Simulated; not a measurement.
A first try at relaxations under a series of pressures of Be₃N₂, space group P-3m1, using the program's Python interface.

Input file `be3n2.cif`:
```cif
data_Be3N2
_cell_length_a 2.817778
_cell_length_b 2.817778
_cell_length_c 4.667022
_cell_angle_alpha 90.00000
_cell_angle_beta 90.00000
_cell_angle_gamma 120.00000
_symmetry_space_group_name_H-M 'P 1'
_symmetry_Int_Tables_number 1
loop_
_symmetry_equiv_pos_as_xyz
'x, y, z'
loop_
_atom_site_label
_atom_site_type_symbol
_atom_site_fract_x
_atom_site_fract_y
_atom_site_fract_z
Be1 Be    0.000000    0.000000    0.000000
Be2 Be    0.666667    0.333333    0.649633
Be3 Be    0.333333    0.666667    0.350367
N4 N    0.333333    0.666667    0.747058
N5 N    0.666667    0.333333    0.252942
```

`be3n2_compress.py`:
```python
import dft as az
from ase.io import read
import numpy as np
import pandas as pd

def edges_and_angles(cell):
    cell = np.asarray(cell)
    a, b, c = np.linalg.norm(cell, axis=1)
    cosines = cell[1] @ cell[2] / (b * c), cell[0] @ cell[2] / (a * c), cell[0] @ cell[1] / (a * b)
    return (a, b, c, *np.degrees(np.arccos(cosines)))


def main() -> None:
    atoms = read("be3n2.cif")
    system = az.Crystal.from_ase(atoms)

    job = (
        system.calculation()
        .occupations("fixed")
        .kpoints(12, 12, 4)
        .functional("pbesol", dispersion="D3(BJ)")
        .basis(38 * az.Ry)
    )

    rows = []
    for pressure in [0, 5, 10, 20]:
        out = job.relax(cell=True, pressure=pressure, max_steps=30, nsw=0.05).run()
        cell = out.lattice.cell_ang
        n_atoms = len(out.lattice.sites)
        volume = abs(np.linalg.det(cell)) / n_atoms
        enthalpy = out.report["free_energy_ev"] / n_atoms + pressure * volume / 160.21766
        rows.append((pressure, volume, enthalpy, *edges_and_angles(cell)))
        print(f"{pressure} GPa done: {volume:.4f} A^3/atom")

    table = pd.DataFrame(rows, columns=["P_GPa", "V_A3_atom", "H_eV_atom", "a", "b", "c", "alpha", "beta", "gamma"])
    print(table.round(4).to_string(index=False))
    p, v = np.array([row[0] for row in rows], float), np.array([row[1] for row in rows])
    print("mean bulk modulus between rows (GPa):", np.round(-np.diff(p) / np.diff(np.log(v)), 1))


if __name__ == "__main__":
    main()
```

```console
$ python be3n2_compress.py
Traceback (most recent call last):
  File "be3n2_compress.py", line 42, in <module>
    main()
    ~~~~^^
  File "be3n2_compress.py", line 27, in main
    out = job.relax(cell=True, pressure=pressure, max_steps=30, nsw=0.05).run()
          ~~~~~~~~~^^^^^^^^^^^^^^^^^^^^^^^^^^^^^^^^^^^^^^^^^^^^^^^^^^^^^^
TypeError: RelaxStep.relax() got an unexpected keyword argument 'nsw'
```

What is wrong, and how is it mended?

The change:

```diff
--- before
+++ after
@@ -26,3 +26,3 @@
     for pressure in [0, 5, 10, 20]:
-        out = job.relax(cell=True, pressure=pressure, max_steps=30, nsw=0.05).run()
+        out = job.relax(cell=True, pressure=pressure, max_steps=30).run()
         cell = out.lattice.cell_ang
```

After the fix:

```console
$ python be3n2_compress.py
DeckWarning: the atoms were moved onto the symmetric positions of the space group found under crystal.symmetry.tolerance 1.0e-5 (fractional; no operation is sought that the atoms, as they stand in a round, miss by more than twice it, and no atom is moved by as much as it), and the run uses the moved positions. Before [...]
0 GPa done: 6.1544 A^3/atom
5 GPa done: 6.0287 A^3/atom
10 GPa done: 5.9141 A^3/atom
20 GPa done: 5.7113 A^3/atom
 P_GPa  V_A3_atom  H_eV_atom      a      b      c  alpha  beta  gamma
     0     6.1544  -206.7879 2.7841 2.7841 4.5840   90.0  90.0  120.0
     5     6.0287  -206.5978 2.7672 2.7672 4.5455   90.0  90.0  120.0
    10     5.9141  -206.4115 2.7515 2.7515 4.5102   90.0  90.0  120.0
    20     5.7113  -206.0488 2.7227 2.7227 4.4480   90.0  90.0  120.0
mean bulk modulus between rows (GPa): [242.3 260.5 286.6]
```
(Warnings from the package without file and line, shortened.)

Absolute energies stand on the zero of these potentials, so only differences at equal settings mean something. At a fixed pressure a relaxation lowers the enthalpy F + PV, while F alone can rise. This cell is a computed structure, which may not be the phase found in nature. Symmetry holds the cell in this phase, whether or not it is the stable one at each pressure. It ran for 49 s on 1 thread of Arm Neoverse V2 (shared host), peak memory 0.49 GiB.
